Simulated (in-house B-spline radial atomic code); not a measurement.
**Am⁸⁺: excited configurations**

Aim: the energies of several excited configurations of Am⁸⁺ above a reference configuration, each from its own self-consistent run.

Method: Dirac-Hartree-Fock, average of configuration, Fermi nucleus, basis-set limit. Code: in-house B-spline radial atomic code version 1.

**1. What is computed**

```
element       : americium (Z = 95)
charge        : +8
electrons     : 87
configuration : [Xe] 4f14 5d10 5f3 6s2 6p4
Hamiltonian   : Dirac-Coulomb
nucleus       : Fermi, rms radius 5.905 fm
```

The outer shells:

[Xe] 4f14 5d10 5f3 6s2 6p4
```
[Xe] core
4f [↑↓][↑↓][↑↓][↑↓][↑↓][↑↓][↑↓]
5d [↑↓][↑↓][↑↓][↑↓][↑↓]
5f [↑ ][↑ ][↑ ][  ][  ][  ][  ]
6s [↑↓]
6p [↑↓][↑ ][↑ ]
```

The boxes draw the filling by Hund's rule, which heavy ions in jj coupling don't follow; these runs average over all states of the configuration.

Settings, as recorded:

```ini
Z = 95
electrons = 87.0
configuration = [Xe] 4f14 5d10 5f3 6s2 6p4
hamiltonian = dirac
method = hf
spin_polarised = False
nucleus = fermi
rms_radius = 5.9048
mass_number = 243
atomic_mass = 243.061379889
speed_of_light = 137.035999084
```

This reference run was done before. Its total energy is -30467.132365 hartree, and its levels are (the highest eight at most):

```
orbital  occupation  energy (eV)  <r> (bohr)
  5p3/2           4      -360.88      0.7248
  5d3/2           4      -248.18      0.7956
  5d5/2           6      -237.32      0.8209
  6s1/2           2      -163.59       1.298
  6p1/2     1.33333      -138.42       1.390
  6p3/2     2.66667      -122.49       1.538
  5f5/2     1.28571      -119.52       1.050
  5f7/2     1.71429      -118.05       1.066
```

**2. Run with [Xe] 4f14 5d10 5f2 6s2 6p4 9p1**

Settings: those of step 1 with these lines changed.

```diff
@@ -2,3 +2,3 @@
 electrons = 87.0
-configuration = [Xe] 4f14 5d10 5f3 6s2 6p4
+configuration = [Xe] 4f14 5d10 5f2 6s2 6p4 9p1
 hamiltonian = dirac
```

Results of the run (chosen fields of its result record, rounded):

```text
{
  "status": "converged",
  "iterations": 9,
  "energy [hartree]": {"total": -30463.9082334, "kinetic": 37902.2349811, "nuclear": -78762.5840924, "coulomb": 10884.1391304, "exact_exchange": -487.698252546},
  "breit [hartree]": {"gaunt": 47.28726, "retardation": -4.968841, "frequency_dependence": -1.176023},
  "qed [hartree]": {"self_energy": 39.00799, "uehling": -10.21767, "wichmann_kroll": 0.5640693},
  "total_with_corrections [hartree]": -30393.3729401,
  "orbitals [hartree, bohr; first row names the columns]": [
    ["name", "occ", "eps", "<r>"],
    ["1s1/2", 2.0, -4632.0137, 0.013016],
    ["2s1/2", 2.0, -887.01323, 0.053774],
    ["2p1/2", 2.0, -855.53682, 0.043396],
    ["2p3/2", 4.0, -690.20448, 0.054005],
    ["3s1/2", 2.0, -233.21937, 0.14008],
    ["3p1/2", 2.0, -218.89056, 0.13146],
    ["3p3/2", 4.0, -180.0987, 0.15042],
    ["3d3/2", 4.0, -157.69046, 0.12966],
    ["3d5/2", 6.0, -150.02257, 0.13522],
    ["4s1/2", 2.0, -65.960708, 0.30352],
    ["4p1/2", 2.0, -59.389098, 0.30147],
    ["4p3/2", 4.0, -48.976816, 0.3373],
    ["4d3/2", 4.0, -38.533, 0.33291],
    ["4d5/2", 6.0, -36.625976, 0.34364],
    ["5s1/2", 2.0, -19.18061, 0.62735],
    ["5p1/2", 2.0, -16.452709, 0.64997],
    ["5p3/2", 4.0, -13.866443, 0.72246],
    ["4f5/2", 6.0, -22.850543, 0.33037],
    ["4f7/2", 8.0, -22.346708, 0.33558],
    ["5d3/2", 4.0, -9.6976454, 0.79085],
    ["5d5/2", 6.0, -9.2936653, 0.81543],
    ["5f5/2", 0.85714, -4.9354902, 1.0243],
    ["5f7/2", 1.1429, -4.8781741, 1.0384],
    ["6s1/2", 2.0, -6.4869357, 1.2775],
    ["6p1/2", 1.3333, -5.5364032, 1.3625],
    ["6p3/2", 2.6667, -4.9163271, 1.5016],
    ["9p1/2", 0.33333, -1.116036, 6.005],
    ["9p3/2", 0.66667, -1.0649112, 6.2969]
  ],
  "sum_r [bohr^k]": {"-1": 829.2737, "1": 43.67123, "2": 74.15361},
  "energy_minus_base [hartree]": 3.22413176,
  "energy_minus_base_with_corrections [hartree]": 3.23076718
}
```

It took 1.2 s on 1 thread, shared host.

energy_minus_base is the energy less that of the reference run.

**3. Configuration [Xe] 4f13 5d10 5f3 6s2 6p4 10f1**

Settings: those of step 2 with these lines changed.

```diff
@@ -2,3 +2,3 @@
 electrons = 87.0
-configuration = [Xe] 4f14 5d10 5f2 6s2 6p4 9p1
+configuration = [Xe] 4f13 5d10 5f3 6s2 6p4 10f1
 hamiltonian = dirac
```

From the record:

```text
{
  "status": "converged",
  "iterations": 10,
  "energy [hartree]": {"total": -30446.2659371, "kinetic": 37887.4549683, "nuclear": -78660.1474822, "coulomb": 10810.6350924, "exact_exchange": -484.208515675},
  "breit [hartree]": {"gaunt": 47.29102, "retardation": -4.970642, "frequency_dependence": -1.176821},
  "qed [hartree]": {"self_energy": 39.01489, "uehling": -10.21896, "wichmann_kroll": 0.5641402},
  "total_with_corrections [hartree]": -30375.7237925,
  "orbitals [hartree, bohr; first row names the columns]": [
    ["name", "occ", "eps", "<r>"],
    ["1s1/2", 2.0, -4633.1174, 0.013016],
    ["2s1/2", 2.0, -888.18403, 0.053776],
    ["2p1/2", 2.0, -856.6918, 0.043398],
    ["2p3/2", 4.0, -691.37658, 0.054008],
    ["3s1/2", 2.0, -234.4522, 0.14007],
    ["3p1/2", 2.0, -220.11851, 0.13145],
    ["3p3/2", 4.0, -181.32041, 0.15039],
    ["3d3/2", 4.0, -158.90778, 0.12963],
    ["3d5/2", 6.0, -151.24087, 0.13518],
    ["4s1/2", 2.0, -66.949266, 0.30277],
    ["4p1/2", 2.0, -60.371186, 0.30063],
    ["4p3/2", 4.0, -49.88212, 0.33609],
    ["4d3/2", 4.0, -39.425001, 0.33131],
    ["4d5/2", 6.0, -37.497717, 0.34188],
    ["5s1/2", 2.0, -19.640995, 0.6222],
    ["5p1/2", 2.0, -16.89321, 0.64385],
    ["5p3/2", 4.0, -14.239989, 0.71511],
    ["4f5/2", 5.5714, -23.823089, 0.32719],
    ["4f7/2", 7.4286, -23.311224, 0.33225],
    ["5d3/2", 4.0, -10.034213, 0.77995],
    ["5d5/2", 6.0, -9.6150573, 0.80404],
    ["5f5/2", 1.2857, -5.1558515, 0.99817],
    ["5f7/2", 1.7143, -5.0934399, 1.0121],
    ["6s1/2", 2.0, -6.6404473, 1.2655],
    ["6p1/2", 1.3333, -5.6791833, 1.3487],
    ["6p3/2", 2.6667, -5.0449453, 1.4871],
    ["10f5/2", 0.42857, -0.57223546, 11.178],
    ["10f7/2", 0.57143, -0.5706434, 11.212]
  ],
  "sum_r [bohr^k]": {"-1": 828.1954, "1": 48.97709, "2": 172.2865},
  "energy_minus_base [hartree]": 20.866428,
  "energy_minus_base_with_corrections [hartree]": 20.8799148
}
```

Run time: 1.5 s. Hardware: 1 thread, shared host.

**4. [Xe] 4f13 5d10 5f3 6s2 6p4 9p1**

Settings: those of step 3 with these lines changed.

```diff
@@ -2,3 +2,3 @@
 electrons = 87.0
-configuration = [Xe] 4f13 5d10 5f3 6s2 6p4 10f1
+configuration = [Xe] 4f13 5d10 5f3 6s2 6p4 9p1
 hamiltonian = dirac
```

From the record:

```text
{
  "status": "converged",
  "iterations": 10,
  "energy [hartree]": {"total": -30446.7811681, "kinetic": 37888.0430386, "nuclear": -78668.2070292, "coulomb": 10817.6011741, "exact_exchange": -484.218351683},
  "breit [hartree]": {"gaunt": 47.29178, "retardation": -4.970756, "frequency_dependence": -1.176858},
  "qed [hartree]": {"self_energy": 39.01499, "uehling": -10.21897, "wichmann_kroll": 0.5641409},
  "total_with_corrections [hartree]": -30376.2383253,
  "orbitals [hartree, bohr; first row names the columns]": [
    ["name", "occ", "eps", "<r>"],
    ["1s1/2", 2.0, -4633.0331, 0.013016],
    ["2s1/2", 2.0, -888.10133, 0.053776],
    ["2p1/2", 2.0, -856.60886, 0.043398],
    ["2p3/2", 4.0, -691.29395, 0.054008],
    ["3s1/2", 2.0, -234.37078, 0.14007],
    ["3p1/2", 2.0, -220.03707, 0.13145],
    ["3p3/2", 4.0, -181.23906, 0.15039],
    ["3d3/2", 4.0, -158.82618, 0.12963],
    ["3d5/2", 6.0, -151.15931, 0.13518],
    ["4s1/2", 2.0, -66.868258, 0.30277],
    ["4p1/2", 2.0, -60.290215, 0.30063],
    ["4p3/2", 4.0, -49.801193, 0.33609],
    ["4d3/2", 4.0, -39.343893, 0.33131],
    ["4d5/2", 6.0, -37.416624, 0.34188],
    ["5s1/2", 2.0, -19.560766, 0.6222],
    ["5p1/2", 2.0, -16.812989, 0.64385],
    ["5p3/2", 4.0, -14.159892, 0.71512],
    ["4f5/2", 5.5714, -23.741917, 0.3272],
    ["4f7/2", 7.4286, -23.230053, 0.33225],
    ["5d3/2", 4.0, -9.9540083, 0.78002],
    ["5d5/2", 6.0, -9.5349054, 0.80412],
    ["5f5/2", 1.2857, -5.0761308, 0.99876],
    ["5f7/2", 1.7143, -5.0137649, 1.0128],
    ["6s1/2", 2.0, -6.5628956, 1.2656],
    ["6p1/2", 1.3333, -5.6018745, 1.3489],
    ["6p3/2", 2.6667, -4.9681738, 1.4875],
    ["9p1/2", 0.33333, -1.1208599, 5.9792],
    ["9p3/2", 0.66667, -1.0693877, 6.2705]
  ],
  "sum_r [bohr^k]": {"-1": 828.2803, "1": 43.95705, "2": 74.1302},
  "energy_minus_base [hartree]": 20.3511971,
  "energy_minus_base_with_corrections [hartree]": 20.3653819
}
```

Run time: 1.4 s. Hardware: 1 thread, shared host.

**5. [Xe] 4f14 5d10 5f2 6s2 6p4 8d1**

Settings: those of step 4 with these lines changed.

```diff
@@ -2,3 +2,3 @@
 electrons = 87.0
-configuration = [Xe] 4f13 5d10 5f3 6s2 6p4 9p1
+configuration = [Xe] 4f14 5d10 5f2 6s2 6p4 8d1
 hamiltonian = dirac
```

From the record:

```text
{
  "status": "converged",
  "iterations": 9,
  "energy [hartree]": {"total": -30464.1011849, "kinetic": 37902.3507747, "nuclear": -78766.5148293, "coulomb": 10887.7696303, "exact_exchange": -487.706760601},
  "breit [hartree]": {"gaunt": 47.28687, "retardation": -4.968791, "frequency_dependence": -1.175983},
  "qed [hartree]": {"self_energy": 39.00783, "uehling": -10.21765, "wichmann_kroll": 0.5640678},
  "total_with_corrections [hartree]": -30393.566331,
  "orbitals [hartree, bohr; first row names the columns]": [
    ["name", "occ", "eps", "<r>"],
    ["1s1/2", 2.0, -4631.9715, 0.013016],
    ["2s1/2", 2.0, -886.96974, 0.053774],
    ["2p1/2", 2.0, -855.49346, 0.043396],
    ["2p3/2", 4.0, -690.16098, 0.054005],
    ["3s1/2", 2.0, -233.17613, 0.14008],
    ["3p1/2", 2.0, -218.84723, 0.13146],
    ["3p3/2", 4.0, -180.05548, 0.15043],
    ["3d3/2", 4.0, -157.64727, 0.12966],
    ["3d5/2", 6.0, -149.97941, 0.13522],
    ["4s1/2", 2.0, -65.917975, 0.30352],
    ["4p1/2", 2.0, -59.346363, 0.30148],
    ["4p3/2", 4.0, -48.934146, 0.3373],
    ["4d3/2", 4.0, -38.490635, 0.33291],
    ["4d5/2", 6.0, -36.583641, 0.34364],
    ["5s1/2", 2.0, -19.13888, 0.62737],
    ["5p1/2", 2.0, -16.411155, 0.65],
    ["5p3/2", 4.0, -13.825032, 0.72249],
    ["4f5/2", 6.0, -22.808057, 0.33037],
    ["4f7/2", 8.0, -22.304239, 0.33558],
    ["5d3/2", 4.0, -9.6567877, 0.79088],
    ["5d5/2", 6.0, -9.2528935, 0.81546],
    ["5f5/2", 0.85714, -4.8951948, 1.0247],
    ["5f7/2", 1.1429, -4.8379328, 1.0388],
    ["6s1/2", 2.0, -6.4475031, 1.278],
    ["6p1/2", 1.3333, -5.4977863, 1.3631],
    ["6p3/2", 2.6667, -4.8783406, 1.5023],
    ["8d3/2", 0.4, -1.2846876, 5.0143],
    ["8d5/2", 0.6, -1.2684918, 5.0817]
  ],
  "sum_r [bohr^k]": {"-1": 829.3151, "1": 42.53143, "2": 59.91426},
  "energy_minus_base [hartree]": 3.03118028,
  "energy_minus_base_with_corrections [hartree]": 3.03737631
}
```

Wall time 1.2 s (1 thread, shared host).

**6. [Xe] 4f14 5d10 5f2 6s2 6p5**

Settings: those of step 5 with these lines changed.

```diff
@@ -2,3 +2,3 @@
 electrons = 87.0
-configuration = [Xe] 4f14 5d10 5f2 6s2 6p4 8d1
+configuration = [Xe] 4f14 5d10 5f2 6s2 6p5
 hamiltonian = dirac
```

From the record:

```text
{
  "status": "converged",
  "iterations": 10,
  "energy [hartree]": {"total": -30467.5720968, "kinetic": 37906.369196, "nuclear": -78809.6905703, "coulomb": 10924.2839378, "exact_exchange": -488.534660393},
  "breit [hartree]": {"gaunt": 47.29312, "retardation": -4.969715, "frequency_dependence": -1.176311},
  "qed [hartree]": {"self_energy": 39.00816, "uehling": -10.21758, "wichmann_kroll": 0.5640667},
  "total_with_corrections [hartree]": -30397.0318497,
  "orbitals [hartree, bohr; first row names the columns]": [
    ["name", "occ", "eps", "<r>"],
    ["1s1/2", 2.0, -4631.5199, 0.013016],
    ["2s1/2", 2.0, -886.53076, 0.053775],
    ["2p1/2", 2.0, -855.05312, 0.043396],
    ["2p3/2", 4.0, -689.72266, 0.054005],
    ["3s1/2", 2.0, -232.74516, 0.14008],
    ["3p1/2", 2.0, -218.41673, 0.13146],
    ["3p3/2", 4.0, -179.62549, 0.15043],
    ["3d3/2", 4.0, -157.2154, 0.12967],
    ["3d5/2", 6.0, -149.54776, 0.13522],
    ["4s1/2", 2.0, -65.492993, 0.30353],
    ["4p1/2", 2.0, -58.922299, 0.30148],
    ["4p3/2", 4.0, -48.510965, 0.33731],
    ["4d3/2", 4.0, -38.06554, 0.33295],
    ["4d5/2", 6.0, -36.158773, 0.34368],
    ["5s1/2", 2.0, -18.729406, 0.62752],
    ["5p1/2", 2.0, -16.003664, 0.6502],
    ["5p3/2", 4.0, -13.420496, 0.72308],
    ["4f5/2", 6.0, -22.382809, 0.33043],
    ["4f7/2", 8.0, -21.879044, 0.33565],
    ["5d3/2", 4.0, -9.2545113, 0.79298],
    ["5d5/2", 6.0, -8.8512061, 0.81772],
    ["5f5/2", 0.85714, -4.5120439, 1.0373],
    ["5f7/2", 1.1429, -4.4551243, 1.0522],
    ["6s1/2", 2.0, -6.1409713, 1.2909],
    ["6p1/2", 1.6667, -5.1662027, 1.3793],
    ["6p3/2", 3.3333, -4.5622743, 1.5248]
  ],
  "sum_r [bohr^k]": {"-1": 829.7695, "1": 39.11295, "2": 34.38595},
  "energy_minus_base [hartree]": -0.439731649,
  "energy_minus_base_with_corrections [hartree]": -0.428142442
}
```

It took 1.1 s on 1 thread, shared host.

**7. [Xe] 4f14 5d10 5f2 6s2 6p4 7g1**

Settings: those of step 6 with these lines changed.

```diff
@@ -2,3 +2,3 @@
 electrons = 87.0
-configuration = [Xe] 4f14 5d10 5f2 6s2 6p5
+configuration = [Xe] 4f14 5d10 5f2 6s2 6p4 7g1
 hamiltonian = dirac
```

From the record:

```text
{
  "status": "converged",
  "iterations": 9,
  "energy [hartree]": {"total": -30463.7217481, "kinetic": 37901.9573028, "nuclear": -78763.5197034, "coulomb": 10885.5354042, "exact_exchange": -487.694751714},
  "breit [hartree]": {"gaunt": 47.28622, "retardation": -4.968681, "frequency_dependence": -1.175982},
  "qed [hartree]": {"self_energy": 39.00785, "uehling": -10.21766, "wichmann_kroll": 0.5640682},
  "total_with_corrections [hartree]": -30393.1874259,
  "orbitals [hartree, bohr; first row names the columns]": [
    ["name", "occ", "eps", "<r>"],
    ["1s1/2", 2.0, -4632.0031, 0.013016],
    ["2s1/2", 2.0, -887.00079, 0.053774],
    ["2p1/2", 2.0, -855.5247, 0.043396],
    ["2p3/2", 4.0, -690.19199, 0.054005],
    ["3s1/2", 2.0, -233.20499, 0.14008],
    ["3p1/2", 2.0, -218.87628, 0.13146],
    ["3p3/2", 4.0, -180.08412, 0.15042],
    ["3d3/2", 4.0, -157.67634, 0.12966],
    ["3d5/2", 6.0, -150.00835, 0.13522],
    ["4s1/2", 2.0, -65.944052, 0.30351],
    ["4p1/2", 2.0, -59.372452, 0.30147],
    ["4p3/2", 4.0, -48.959774, 0.33729],
    ["4d3/2", 4.0, -38.516244, 0.3329],
    ["4d5/2", 6.0, -36.609101, 0.34363],
    ["5s1/2", 2.0, -19.160801, 0.62735],
    ["5p1/2", 2.0, -16.43294, 0.64998],
    ["5p3/2", 4.0, -13.846521, 0.72247],
    ["4f5/2", 6.0, -22.833955, 0.33035],
    ["4f7/2", 8.0, -22.33007, 0.33556],
    ["5d3/2", 4.0, -9.6782851, 0.7909],
    ["5d5/2", 6.0, -9.274344, 0.81549],
    ["5f5/2", 0.85714, -4.9177829, 1.025],
    ["5f7/2", 1.1429, -4.8605602, 1.0392],
    ["6s1/2", 2.0, -6.4689239, 1.2785],
    ["6p1/2", 1.3333, -5.5195894, 1.3639],
    ["6p3/2", 2.6667, -4.9010716, 1.5034],
    ["7g7/2", 0.44444, -0.89546685, 6.2552],
    ["7g9/2", 0.55556, -0.8957898, 6.2547]
  ],
  "sum_r [bohr^k]": {"-1": 829.2835, "1": 43.73694, "2": 76.79078},
  "energy_minus_base [hartree]": 3.41061706,
  "energy_minus_base_with_corrections [hartree]": 3.41628133
}
```

Run time: 1.2 s. Hardware: 1 thread, shared host.

**8. Energies above the reference**

| net move | configuration | energy above the reference (eV) | with Breit, QED, recoil (eV) | largest <r> (bohr) |
| --- | --- | --- | --- | --- |
| 5f → 6p | [Xe] 4f14 5d10 5f2 6s2 6p5 | -11.966 | -11.650 | 1.52 |
| 5f → 8d | [Xe] 4f14 5d10 5f2 6s2 6p4 8d1 | 82.483 | 82.651 | 5.08 |
| 5f → 9p | [Xe] 4f14 5d10 5f2 6s2 6p4 9p1 | 87.733 | 87.914 | 6.30 |
| 5f → 7g | [Xe] 4f14 5d10 5f2 6s2 6p4 7g1 | 92.808 | 92.962 | 6.26 |
| 4f → 9p | [Xe] 4f13 5d10 5f3 6s2 6p4 9p1 | 553.78 | 554.17 | 6.27 |
| 4f → 10f | [Xe] 4f13 5d10 5f3 6s2 6p4 10f1 | 567.80 | 568.17 | 11.2 |

Quantum defects of the promoted electron, δ = n − ζ/√(−2ε) with ζ = 9 and ε its orbital energy in hartree:

| promotion | δ |
| --- | --- |
| 5f → 8d | 2.364 |
| 5f → 9p | 2.882 |
| 5f → 7g | 0.276 |
| 4f → 9p | 2.895 |
| 4f → 10f | 1.581 |

**Reading.** The lowest of them is 5f → 6p at -11.966 eV and the highest 4f → 10f at 567.80 eV. 5f → 6p lies below the reference, so at this level the reference is not the lowest of these configurations. 2 of them lie more than 2 % above the ionisation threshold that Koopmans' theorem gives (118.05 eV), where such states can decay by emitting an electron. Of those tabulated, the defect is largest for 9p (2.89) and least for 7g (0.28): low angular momentum penetrates the core, high angular momentum stays outside it. Two partly filled shells share a symmetry and can mix in the average, which may lower the energy, for: 5f → 9p; 4f → 9p; 4f → 10f. These are averages over configurations, without correlation, not spectroscopic levels.
